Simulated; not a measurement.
**GaN: response to strain**

Aim: deform GaN (equal xy, yz and zx engineering shear strains of -3 %) and compute stress, forces and field gradients with LAPW, PAW and all-electron datasets made for the crystal.

Computed with an electronic-structure code (DFT PBE, scalar-relativistic, unless a step's input says otherwise).

## (1) The starting structure

The structure is cubic, space group Fm-3m (No. 225). Conventional cell: a = 3.985 Å, b = 3.985 Å, c = 3.985 Å, α = 90.00°, β = 90.00°, γ = 90.00°. Ga (site symmetry m-3m) has 6 N at 1.99 Å as nearest neighbours. N (site symmetry m-3m) has 6 Ga at 1.99 Å as nearest neighbours.

As a file:

```xyz
2
Lattice="0.0000 1.9925 1.9925 1.9925 0.0000 1.9925 1.9925 1.9925 0.0000" Properties=species:S:1:pos:R:3 pbc="T T T"
Ga    1.9925    1.9925    1.9925
N     0.0000    0.0000    0.0000
```

Atoms are numbered in the order of the input: Ga1, N2.

## (2) The deformed structure

Space group Fm-3m before, R-3m after.

## (3) All-electron LAPW

Input file input.yaml:

```yaml
crystal:
  lattice:
    - [-0.059775, 1.9626125, 1.9626125]
    - [1.9626125, -0.059775, 1.9626125]
    - [1.9626125, 1.9626125, -0.059775]
  atoms:
    - { symbol: Ga, position: [0.5, 0.5, 0.5] }
    - { symbol: "N", position: [0.0, 0.0, 0.0] }
kpoints:
  mp_grid: { grid: [13, 13, 13] }
  band_path:
    path:
      - [0.0, 0.0, 0.0]
      - [0.5, 0.5, 0.5]
      - [0.2579113083, 0.5, 0.7420886917]
      - [-0.2579113083, 0.2579113083, 0.5]
      - [0.0, 0.0, 0.5]
      - [0.0, 0.0, 0.0]
      - [-0.3789556542, 0.0, 0.3789556542]
      - [0.0, 0.3789556542, 0.6210443458]
      - [0.0, 0.5, 0.5]
    npoints: 5
scf:
  occupations: { method: fermi_dirac, width: 0.02 }
hamiltonian:
  xc: pbe
  pseudopotentials: { kind: all_electron, lapw: { basis_error: 0.001 } }
output:
  forces: true
  stress: true
  eigenvalues: true
```

Launch:

```bash
$ dft run input.yaml --threads 1 --pin off --max-ram 3072MiB --backend cpu --events-out ev --progress --plain --runs-dir out
```

Log (excerpt; [...] marks lines left out):

```text
LAPW: plane waves up to 10.285 Å⁻¹, error target 1.0e-3 eV per atom; small_component_spin mean_spin; N in spheres of 0.877 Å, 7 of its electrons in bands, Dirac shells []; Ga in spheres of 1.115 Å, 21 of its electrons in bands, Dirac shells []
[...]
Pseudopotentials: kind: all_electron
Pseudopotential: Ga, LAPW, valence charge 21, Koelling and Harmon's equation, gaussian nucleus
Pseudopotential: N, LAPW, valence charge 7, Koelling and Harmon's equation, gaussian nucleus
Functional definition: PBE
[...]
Crystal: 2 atoms, lattice volume = 15.810 Å³
Basis set: ecut = 403.04041726526134 eV, 301 PW (Γ), exchange–correlation at level 2
Bands: 18, of which v1, the nominal top of the filled ones, is band 14 counted from 1 (13 counted from 0)
Symmetry: 12 space group operations
Space group: R-3m (ITA 166), of the structure as read, at distance tolerance 2.5e-5 Å
k-points: 231 of 2197
[...]
SCF iter   1: F=—  HF=-54391.304703 eV  |F-HF|=—  |Δ(HF+E_count)|=         —  Δρ=1.63e-1  dr2=4.28e0  ethr=1.53e-2  ⟨swp⟩=2.0  Hψ=26881  notcnv=0
[...]
the basis was enlarged: its passes take 151.3 KiB over the memory plan, 1 of 1 planned eigensolver slots
[...]
SCF iter   7: F=-54389.234204 eV  HF=-54389.234204 eV  |F-HF|=1.22e-9  |Δ(HF+E_count)|=   6.90e-7  Δρ=1.07e-5  dr2=8.36e-9  ethr=3.52e-9  ⟨swp⟩=3.0  Hψ=12291  notcnv=0
[...]
NSCF: frozen V_eff on 41 k-points
SCF converged after 7 iterations
Free energy (F): -54389.234204 eV
[...]
E sigma→0 (E₀):  -54389.234204 eV
Fermi energy:    20.174369 eV
[...]
--- Forces (eV/Å), atoms counted from 1 ---
  atom   1  Ga     0.00000000    -0.00000000    -0.00000000
  atom   2  N      0.00000000    -0.00000000    -0.00000000
[...]
--- Stress (GPa, compression-positive) ---
       69.428169       7.605101       7.605101
        7.605101      69.428169       7.605101
        7.605101       7.605101      69.428169
  P = ⅓ Tr σ = 69.4282 GPa (694.282 kbar)
--- Band table (eV; the first three rows and the last of 231) ---
  k-point 0: bands = ["-355.7211", "-123.5827", "-74.3552", "-74.3254", "-74.3254", "-0.0814", "4.9895", "4.9895", "5.0440", "5.1763", "5.1763", "18.1982", "18.1982", "18.8377", "23.5636", "34.3064", "34.3064", "35.6926"]
[...]
```

It took 31 s on 1 thread of Arm Neoverse V1, shared host; peak memory 0.58 GiB.

Read from it: pressure 69.43 GPa; gap 1.65 eV.

## (4) PAW with frozen cores

Input file input.yaml:

```yaml
crystal:
  lattice:
    - [-0.059775, 1.9626125, 1.9626125]
    - [1.9626125, -0.059775, 1.9626125]
    - [1.9626125, 1.9626125, -0.059775]
  atoms:
    - { symbol: Ga, position: [0.5, 0.5, 0.5] }
    - { symbol: "N", position: [0.0, 0.0, 0.0] }
kpoints:
  mp_grid: { grid: [13, 13, 13] }
scf:
  occupations: { method: fermi_dirac, width: 0.02 }
hamiltonian:
  xc: pbe
  pseudopotentials: { kind: paw }
output:
  forces: true
  stress: true
  eigenvalues: true
  efg: { contact_densities: true }
```

Launch:

```bash
$ dft run input.yaml --threads 1 --pin off --max-ram 3072MiB --backend cpu --events-out ev --progress --plain --runs-dir out
```

Log (excerpt; [...] marks lines left out):

```text
[...]
Pseudopotentials: kind: paw
Pseudopotential: Ga, paw, valence charge 13, recommended cutoff 420 eV (normal)
Pseudopotential: N, paw, valence charge 5, recommended cutoff 420 eV (normal)
[... 1 set-up line as earlier in the session ...]
[...]
Crystal: 2 atoms, lattice volume = 15.810 Å³
Basis set: ecut = 420 eV, 319 PW (Γ), exchange–correlation on 40×40×40 points (8 copies of the dense FFT grid, shifted against one another)
Bands: 13, of which v1, the nominal top of the filled ones, is band 9 counted from 1 (8 counted from 0)
[... 2 set-up lines as earlier in the session ...]
k-points: 231 of 2197
[...]
SCF iter   1: F=—  HF=-4166.278432 eV  |F-HF|=—  |Δ(HF+E_count)|=         —  Δρ=3.32e-3  dr2=1.22e-3  ethr=1.77e-3  ⟨swp⟩=4.7  Hψ=15585  notcnv=0
[...]
Fermi energy:    17.629790 eV
[...]
--- Forces (eV/Å), atoms counted from 1 ---
  atom   1  Ga    -0.00000000     0.00000000    -0.00000000
  atom   2  N     -0.00000000     0.00000000     0.00000000
[...]
--- Stress (GPa, compression-positive) ---
       69.452402       7.605283       7.605283
        7.605283      69.452402       7.605283
        7.605283       7.605283      69.452402
  P = ⅓ Tr σ = 69.4524 GPa (694.524 kbar)
--- PAW observables at the nuclei: V_zz in 10²¹ V/m², potentials from the cell's mean, atoms counted from 1 ---
  atom   1  Ga V_zz =    +0.962480   η = 0.0000   by run symmetry: allowed
            electrostatic potential = -4141.826870 V   contact ρ = 187389.230821 e/Å³
  atom   2  N  V_zz =    -1.397619   η = 0.0000   by run symmetry: allowed
            electrostatic potential = -526.114004 V   contact ρ = 1413.834719 e/Å³
--- Band table (eV; the first three rows and the last of 231) ---
  k-point 0: bands = ["-2.6258", "2.4684", "2.4684", "2.5217", "2.6550", "2.6550", "15.6495", "15.6495", "16.2893", "20.9925", "31.7756", "31.7756", "33.1064"]
[...]
```

It took 4.1 s on 1 thread of Arm Neoverse V1, shared host; peak memory 0.36 GiB.

Result: pressure 69.45 GPa; gap on the k mesh 1.75 eV (an odd mesh misses the zone boundary); Vzz Ga1 0.96 (η = 0.00), N2 -1.40 (η = 0.00) (10²¹ V/m²).

## (5) All-electron PAW on datasets made for the crystal

input.yaml: that of step 4 with these lines changed.

```diff
@@ -14,3 +14,3 @@
   xc: pbe
-  pseudopotentials: { kind: paw }
+  pseudopotentials: { kind: all_electron, datasets: crystal }
 output:
```

Launch:

```bash
$ dft run input.yaml --threads 1 --pin off --max-ram 3072MiB --backend cpu --events-out ev --progress --plain --runs-dir out
```

Log (excerpt; [...] marks lines left out):

```text
[...]
[... 1 set-up line as earlier in the session ...]
Pseudopotential: Ga, paw, valence charge 21, recommended cutoff 460 eV (normal), Koelling and Harmon's equation, gaussian nucleus
Pseudopotential: N, paw, valence charge 5, recommended cutoff 460 eV (normal), Koelling and Harmon's equation, gaussian nucleus
[... 1 set-up line as earlier in the session ...]
[...]
Crystal: 2 atoms, lattice volume = 15.810 Å³
Basis set: ecut = 460 eV, 337 PW (Γ), exchange–correlation on 40×40×40 points (8 copies of the dense FFT grid, shifted against one another)
Bands: 13, of which v1, the nominal top of the filled ones, is band 9 counted from 1 (8 counted from 0)
[... 2 set-up lines as earlier in the session ...]
k-points: 231 of 2197
[...]
  atom   1  Ga     0.00000000    -0.00000000    -0.00000000
  atom   2  N     -0.00000000    -0.00000000     0.00000000
[...]
--- Stress (GPa, compression-positive) ---
       69.422043       7.604951       7.604951
        7.604951      69.422043       7.604951
        7.604951       7.604951      69.422043
  P = ⅓ Tr σ = 69.4220 GPa (694.220 kbar)
  It holds what live shells' own plane waves past their cutoff add
--- PAW observables at the nuclei: V_zz in 10²¹ V/m², potentials from the cell's mean, atoms counted from 1 ---
  atom   1  Ga V_zz =    +0.990899   η = 0.0000   by run symmetry: allowed
            electrostatic potential = -4141.516128 V   contact ρ = 187458.839567 e/Å³
  atom   2  N  V_zz =    -1.381064   η = 0.0000   by run symmetry: allowed
            electrostatic potential = -526.111813 V   contact ρ = 1414.076008 e/Å³
--- Band table (eV; the first three rows and the last of 231) ---
  k-point 0: bands = ["-0.0814", "4.9895", "4.9895", "5.0443", "5.1762", "5.1762", "18.1982", "18.1982", "18.8376", "23.5637", "34.3065"]
[...]
```

It took 22 s on 1 thread of Arm Neoverse V1, shared host; peak memory 0.7 GiB.

Result: pressure 69.42 GPa; gap on the k mesh 1.76 eV (an odd mesh misses the zone boundary); Vzz Ga1 0.99 (η = 0.00), N2 -1.38 (η = 0.00) (10²¹ V/m²).

## (6) Side by side

Stress (GPa, compression positive):

| method | xx | yy | zz | yz | xz | xy |
| --- | --- | --- | --- | --- | --- | --- |
| LAPW | 69.43 | 69.43 | 69.43 | 7.61 | 7.61 | 7.61 |
| PAW | 69.45 | 69.45 | 69.45 | 7.61 | 7.61 | 7.61 |
| crystal datasets | 69.42 | 69.42 | 69.42 | 7.60 | 7.60 | 7.60 |

| method | pressure (GPa) | gap on the k mesh (eV) | Vzz Ga1 (10²¹ V/m²) | Vzz N2 (10²¹ V/m²) | SCF cycles, all passes |
| --- | --- | --- | --- | --- | --- |
| LAPW | 69.43 | 1.76 | – | – | 7 |
| PAW | 69.45 | 1.75 | 0.96 | -1.40 | 6 |
| crystal datasets | 69.42 | 1.76 | 0.99 | -1.38 | 8 |

## (7) Outcome

| quantity | value |
| --- | --- |
| pressure | LAPW 69.43, PAW 69.45, crystal datasets 69.42 GPa |
| largest shear or deviatoric stress (LAPW) | 7.61 GPa |

**Reading.** The largest part of the stress beyond the pressure is 7.61 GPa in size; the atoms are carried along and not relaxed. No run of the undeformed cell stands beside it, so the pressure holds what the given cell had before the change. PAW: stress within 0.02 GPa of LAPW. Crystal datasets: stress within 0.01 GPa of LAPW.
